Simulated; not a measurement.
# C₂H₆F₂OSi: a few steps of dynamics

What does C₂H₆F₂OSi do in its first 30 fs at constant energy, with the temperature set to 500 K?

The runs use an electronic-structure code, Gaussian basis; BLYP/6-31G* with D3(BJ) dispersion.

### Step 1. The relaxed structure

An earlier PBE0-D4 in a triple-zeta def2 set relaxation fixed the geometry.

SMILES `COC(F)(F)[SiH3]`, 12 atoms, charge 0, spin multiplicity 1.

Atoms are counted from 1 here; the program's logs count them from 0.

Bond lengths: C1–O2 1.429 Å, C1–H7 1.091 Å, C1–H8 1.091 Å, C1–H9 1.087 Å, O2–C3 1.348 Å, C3–F4 1.373 Å, C3–F5 1.373 Å, C3–Si6 1.926 Å, Si6–H10 1.481 Å, Si6–H11 1.481 Å, Si6–H12 1.481 Å. Angles: O2–C1–H7 110.8°, O2–C1–H8 110.8°, O2–C1–H9 105.6°, H7–C1–H8 110.0°, H7–C1–H9 109.8°, H8–C1–H9 109.8°, C1–O2–C3 116.4°, O2–C3–F4 110.7°, O2–C3–F5 110.7°, O2–C3–Si6 110.2°, F4–C3–F5 104.1°, F4–C3–Si6 110.5°, F5–C3–Si6 110.5°, C3–Si6–H10 107.5°, C3–Si6–H11 108.1°, C3–Si6–H12 108.1°, H10–Si6–H11 111.0°, H10–Si6–H12 111.0° and more.

### Step 2. Dynamics

The input, in.yaml:

```yaml
crystal:
  periodic: [false, false, false]
  atoms:
    - {symbol: C, position_ang: [-1.510437, -0.263781, 1.337742]}
    - {symbol: O, position_ang: [-0.172473, -0.165755, 0.846159]}
    - {symbol: C, position_ang: [-0.034701, 0.084791, -0.471189]}
    - {symbol: F, position_ang: [-0.667809, -0.878689, -1.217211]}
    - {symbol: F, position_ang: [-0.677218, 1.249067, -0.813534]}
    - {symbol: Si, position_ang: [1.831587, 0.181197, -0.936655]}
    - {symbol: H, position_ang: [-2.043332, -1.080799, 0.849274]}
    - {symbol: H, position_ang: [-2.047320, 0.674003, 1.187983]}
    - {symbol: H, position_ang: [-1.417576, -0.468960, 2.401593]}
    - {symbol: H, position_ang: [1.915720, 0.455782, -2.390052]}
    - {symbol: H, position_ang: [2.455783, -1.120936, -0.606381]}
    - {symbol: H, position_ang: [2.444776, 1.278981, -0.153629]}
basis:
  gaussian: {orbitals: "6-31G*"}
hamiltonian: {xc: {name: BLYP}, dispersion: d3bj}
md: {timestep: 1 fs, n_steps: 30, ensemble: nve, temperature: 500, initial_velocities: maxwell_boltzmann, seed: 272}
```

Run with:

```sh
dft run in.yaml --threads 4 --pin off --events-out ev --progress --plain --max-ram 10444MiB
```

Standard output:

```text
Functional definition: BLYP
  name "BLYP"
  cite "Becke, Phys. Rev. A 38, 3098 (1988) doi:10.1103/PhysRevA.38.3098"
  cite "Lee, Yang & Parr, Phys. Rev. B 37, 785 (1988) doi:10.1103/PhysRevB.37.785"
  parameter beta = 0.0042
  parameter a = 0.04918
  parameter b = 0.132
  parameter c = 0.2533
  parameter d = 0.349
  exchange = b88_x(beta = beta)
  correlation = lyp_c(a = a, b = b, c = c, d = d)
1195 factors; their error is unknown
mean field evaluation 1: about -17521.5242 eV, gradient 5.2e1 eV
mean field evaluation 2: about -17514.3895 eV, gradient 8.2e1 eV
mean field evaluation 4: about -17526.7941 eV, gradient 5.1e0 eV
mean field evaluation 8: about -17526.8397 eV, gradient 1.1e-1 eV
mean field evaluation 16: about -17526.7433 eV, gradient 5.1e-5 eV
mean field -17526.74325367 eV, -644.0959345192 hartree, gradient 5.1e-5 eV, S^2 0.000000; 0 other end points of the search recorded, 0 dependent functions left out
the calculation of the forces begins
reference -17526.74357171 eV, -644.0959462070 hartree; 29, 29 occupied and 77, 77 virtual orbitals, 1195 factors
md step     0: t =     0.00 fs  T =   500.0 K  F+E_penalty+E_count = -17527.20773224 eV  E_kin = 0.646300 eV  conserved = -17526.56143225 eV  (27 SCF iters)
these checks for a lower state are left out or cut short: starts, cluster_reference, orbital_swaps, neighbouring_geometries, increment
1195 factors; their error is unknown
mean field -17526.73260360 eV, -644.0955431364 hartree, gradient 7.4e-6 eV, S^2 0.000000; 0 other end points of the search recorded, 0 dependent functions left out
the calculation of the forces begins
reference -17526.73292293 eV, -644.0955548716 hartree; 29, 29 occupied and 77, 77 virtual orbitals, 1195 factors
md step     1: t =     1.00 fs  T =   492.2 K  F+E_penalty+E_count = -17527.19736293 eV  E_kin = 0.636263 eV  conserved = -17526.56110001 eV  (31 SCF iters, 3 dispersion substeps)
these checks for a lower state are left out or cut short: starts, cluster_reference, orbital_swaps, neighbouring_geometries, increment
1195 factors; their error is unknown
mean field -17526.68138933 eV, -644.0936610466 hartree, gradient 7.3e-6 eV, S^2 0.000000; 0 other end points of the search recorded, 0 dependent functions left out
the calculation of the forces begins
reference -17526.68171027 eV, -644.0936728410 hartree; 29, 29 occupied and 77, 77 virtual orbitals, 1195 factors
md step     2: t =     2.00 fs  T =   454.6 K  F+E_penalty+E_count = -17527.14634815 eV  E_kin = 0.587642 eV  conserved = -17526.55870595 eV  (31 SCF iters, 3 dispersion substeps)
[... from here on, the SCF cycles and remarks between the steps are left out ...]
md step     3: t =     3.00 fs  T =   413.1 K  F+E_penalty+E_count = -17527.09064892 eV  E_kin = 0.534017 eV  conserved = -17526.55663204 eV  (31 SCF iters, 3 dispersion substeps)
md step     4: t =     4.00 fs  T =   391.5 K  F+E_penalty+E_count = -17527.06242914 eV  E_kin = 0.506101 eV  conserved = -17526.55632777 eV  (31 SCF iters, 3 dispersion substeps)
md step     5: t =     5.00 fs  T =   393.5 K  F+E_penalty+E_count = -17527.06653009 eV  E_kin = 0.508646 eV  conserved = -17526.55788390 eV  (31 SCF iters, 3 dispersion substeps)
md step     6: t =     6.00 fs  T =   401.5 K  F+E_penalty+E_count = -17527.07902443 eV  E_kin = 0.519003 eV  conserved = -17526.56002192 eV  (31 SCF iters, 3 dispersion substeps)
md step     7: t =     7.00 fs  T =   392.8 K  F+E_penalty+E_count = -17527.06814454 eV  E_kin = 0.507673 eV  conserved = -17526.56047188 eV  (30 SCF iters, 3 dispersion substeps)
md step     8: t =     8.00 fs  T =   363.6 K  F+E_penalty+E_count = -17527.02829712 eV  E_kin = 0.469973 eV  conserved = -17526.55832394 eV  (30 SCF iters, 3 dispersion substeps)
md step     9: t =     9.00 fs  T =   335.8 K  F+E_penalty+E_count = -17526.99054803 eV  E_kin = 0.434032 eV  conserved = -17526.55651573 eV  (30 SCF iters, 3 dispersion substeps)
md step    10: t =    10.00 fs  T =   327.0 K  F+E_penalty+E_count = -17526.98037718 eV  E_kin = 0.422640 eV  conserved = -17526.55773751 eV  (30 SCF iters, 3 dispersion substeps)
md step    11: t =    11.00 fs  T =   326.3 K  F+E_penalty+E_count = -17526.98139157 eV  E_kin = 0.421789 eV  conserved = -17526.55960288 eV  (30 SCF iters, 3 dispersion substeps)
md step    12: t =    12.00 fs  T =   314.7 K  F+E_penalty+E_count = -17526.96635901 eV  E_kin = 0.406833 eV  conserved = -17526.55952556 eV  (30 SCF iters, 3 dispersion substeps)
md step    13: t =    13.00 fs  T =   291.1 K  F+E_penalty+E_count = -17526.93463124 eV  E_kin = 0.376339 eV  conserved = -17526.55829182 eV  (31 SCF iters, 3 dispersion substeps)
md step    14: t =    14.00 fs  T =   268.2 K  F+E_penalty+E_count = -17526.90412591 eV  E_kin = 0.346716 eV  conserved = -17526.55741018 eV  (31 SCF iters, 3 dispersion substeps)
md step    15: t =    15.00 fs  T =   256.2 K  F+E_penalty+E_count = -17526.88861509 eV  E_kin = 0.331116 eV  conserved = -17526.55749870 eV  (31 SCF iters, 3 dispersion substeps)
md step    16: t =    16.00 fs  T =   253.8 K  F+E_penalty+E_count = -17526.88659071 eV  E_kin = 0.328071 eV  conserved = -17526.55851982 eV  (31 SCF iters, 3 dispersion substeps)
md step    17: t =    17.00 fs  T =   249.5 K  F+E_penalty+E_count = -17526.88212517 eV  E_kin = 0.322482 eV  conserved = -17526.55964292 eV  (29 SCF iters, 3 dispersion substeps)
md step    18: t =    18.00 fs  T =   232.0 K  F+E_penalty+E_count = -17526.85907956 eV  E_kin = 0.299842 eV  conserved = -17526.55923742 eV  (32 SCF iters, 3 dispersion substeps)
md step    19: t =    19.00 fs  T =   207.2 K  F+E_penalty+E_count = -17526.82483129 eV  E_kin = 0.267828 eV  conserved = -17526.55700293 eV  (32 SCF iters, 3 dispersion substeps)
md step    20: t =    20.00 fs  T =   197.8 K  F+E_penalty+E_count = -17526.81153787 eV  E_kin = 0.255622 eV  conserved = -17526.55591607 eV  (32 SCF iters, 3 dispersion substeps)
md step    21: t =    21.00 fs  T =   213.6 K  F+E_penalty+E_count = -17526.83401294 eV  E_kin = 0.276150 eV  conserved = -17526.55786318 eV  (31 SCF iters, 3 dispersion substeps)
md step    22: t =    22.00 fs  T =   235.8 K  F+E_penalty+E_count = -17526.86485337 eV  E_kin = 0.304798 eV  conserved = -17526.56005569 eV  (32 SCF iters, 3 dispersion substeps)
md step    23: t =    23.00 fs  T =   241.2 K  F+E_penalty+E_count = -17526.87184536 eV  E_kin = 0.311800 eV  conserved = -17526.56004505 eV  (32 SCF iters, 3 dispersion substeps)
md step    24: t =    24.00 fs  T =   228.9 K  F+E_penalty+E_count = -17526.85428538 eV  E_kin = 0.295884 eV  conserved = -17526.55840131 eV  (32 SCF iters, 3 dispersion substeps)
md step    25: t =    25.00 fs  T =   217.0 K  F+E_penalty+E_count = -17526.83716206 eV  E_kin = 0.280500 eV  conserved = -17526.55666207 eV  (32 SCF iters, 3 dispersion substeps)
md step    26: t =    26.00 fs  T =   225.3 K  F+E_penalty+E_count = -17526.84735162 eV  E_kin = 0.291200 eV  conserved = -17526.55615136 eV  (31 SCF iters, 3 dispersion substeps)
md step    27: t =    27.00 fs  T =   259.1 K  F+E_penalty+E_count = -17526.89233308 eV  E_kin = 0.334855 eV  conserved = -17526.55747787 eV  (31 SCF iters, 3 dispersion substeps)
md step    28: t =    28.00 fs  T =   303.3 K  F+E_penalty+E_count = -17526.95168111 eV  E_kin = 0.392001 eV  conserved = -17526.55968054 eV  (31 SCF iters, 3 dispersion substeps)
md step    29: t =    29.00 fs  T =   334.8 K  F+E_penalty+E_count = -17526.99311333 eV  E_kin = 0.432734 eV  conserved = -17526.56037931 eV  (31 SCF iters, 3 dispersion substeps)
these checks for a lower state are left out or cut short: starts, cluster_reference, orbital_swaps, neighbouring_geometries, increment
1195 factors; their error is unknown
mean field -17526.54745234 eV, -644.0887389529 hartree, gradient 2.5e-5 eV, S^2 0.000000; 0 other end points of the search recorded, 0 dependent functions left out
the calculation of the forces begins
reference -17526.54777137 eV, -644.0887506772 hartree; 29, 29 occupied and 77, 77 virtual orbitals, 1195 factors
1195 factors; their error is unknown
mean field evaluation 256: about -17526.6435 eV, gradient 1.7e-1 eV
mean field -17526.54745234 eV, -644.0887389529 hartree, gradient 2.7e-5 eV, S^2 0.000000; 1 other end points of the search recorded, 0 dependent functions left out
the calculation of the forces begins
reference -17526.54777137 eV, -644.0887506772 hartree; 29, 29 occupied and 77, 77 virtual orbitals, 1195 factors
md step    30: t =    30.00 fs  T =   347.0 K  F+E_penalty+E_count = -17527.00718193 eV  E_kin = 0.448532 eV  conserved = -17526.55865028 eV  (29 SCF iters, 3 dispersion substeps)
Total energy: -17527.00750097 eV, -644.1056454281 hartree
Atom 0 at    -1.610338    -0.221975     1.357219 Å, force     0.542904     0.748447    -1.488917 eV/Å
Atom 1 at    -0.201087    -0.305313     0.902436 Å, force    -0.410776     0.623661    -0.288413 eV/Å
Atom 2 at    -0.026117     0.026221    -0.416542 Å, force     0.948854     0.783322     0.074177 eV/Å
Atom 3 at    -0.596414    -0.924110    -1.248427 Å, force    -0.754003     0.143838    -0.166243 eV/Å
Atom 4 at    -0.587741     1.338474    -0.771405 Å, force    -0.254070    -1.228977     0.393112 eV/Å
Atom 5 at     1.790947     0.221030    -0.987513 Å, force     0.245462    -0.337397    -0.190023 eV/Å
Atom 6 at    -1.991362    -1.215179     1.464432 Å, force    -0.441267    -0.885730     0.190629 eV/Å
Atom 7 at    -2.175453     0.367120     0.617103 Å, force    -0.126056    -0.278121     0.015159 eV/Å
Atom 8 at    -1.621095     0.344027     2.260679 Å, force     0.125548     0.313836     1.162101 eV/Å
Atom 9 at     1.768581     0.299076    -2.464669 Å, force    -0.132490     0.058199    -0.236809 eV/Å
Atom 10 at     2.513356    -1.030416    -0.650005 Å, force     0.209735    -0.068092     0.203797 eV/Å
Atom 11 at     2.456538     1.449414    -0.503882 Å, force     0.046158     0.127014     0.331428 eV/Å
Dipole moment:    -0.156842    -0.027799     0.275035 e Å
```

It took 28 s on 4 threads of Intel Xeon Platinum 8488C, shared host.

### Step 3. Frames and traces

Every 2 steps, with energies from the start:

```
time (fs)  T (K)  potential (meV)  conserved (meV)  C3–F5 (Å)
      0.0    500              0.0             0.00      1.373
      2.0    455             61.4             2.73      1.388
      4.0    392            145.3             5.10      1.405
      6.0    402            128.7             1.41      1.421
      8.0    364            179.4             3.11      1.437
     10.0    327            227.4             3.69      1.450
     12.0    315            241.4             1.91      1.461
     14.0    268            303.6             4.02      1.469
     16.0    254            321.1             2.91      1.475
     18.0    232            348.7             2.19      1.480
     20.0    198            396.2             5.52      1.483
     22.0    236            342.9             1.38      1.485
     24.0    229            353.4             3.03      1.485
     26.0    225            360.4             5.28      1.483
     28.0    303            256.1             1.75      1.479
     30.0    347            200.5             2.78      1.471
```

Positions (Å) and forces (eV/Å) at 30.0 fs:

```xyz
12

C    -1.610   -0.222    1.357    0.543    0.748   -1.489
O    -0.201   -0.305    0.902   -0.411    0.624   -0.288
C    -0.026    0.026   -0.417    0.949    0.783    0.074
F    -0.596   -0.924   -1.248   -0.754    0.144   -0.166
F    -0.588    1.338   -0.771   -0.254   -1.229    0.393
Si    1.791    0.221   -0.988    0.245   -0.337   -0.190
H    -1.991   -1.215    1.464   -0.441   -0.886    0.191
H    -2.175    0.367    0.617   -0.126   -0.278    0.015
H    -1.621    0.344    2.261    0.126    0.314    1.162
H     1.769    0.299   -2.465   -0.132    0.058   -0.237
H     2.513   -1.030   -0.650    0.210   -0.068    0.204
H     2.457    1.449   -0.504    0.046    0.127    0.331
```

### Step 4. Summary of results

```
                              quantity                          value
                                length             30 steps of 1.0 fs
     temperature, first and last frame                     500, 347 K
              temperature, second half  mean 250 K, from 198 to 347 K
                swing of the potential                        396 meV
largest change of the conserved energy                       5.52 meV
                        range of C3–F5               1.373 to 1.485 Å
```

**Reading.** The conserved energy moves by 5.52 meV, 1.4 % of the potential's swing, so the step is short enough for this stretch. C3–F5 swings as far as any bond, by 0.11 Å; no bond breaks. A run of 30 fs gives no averages.
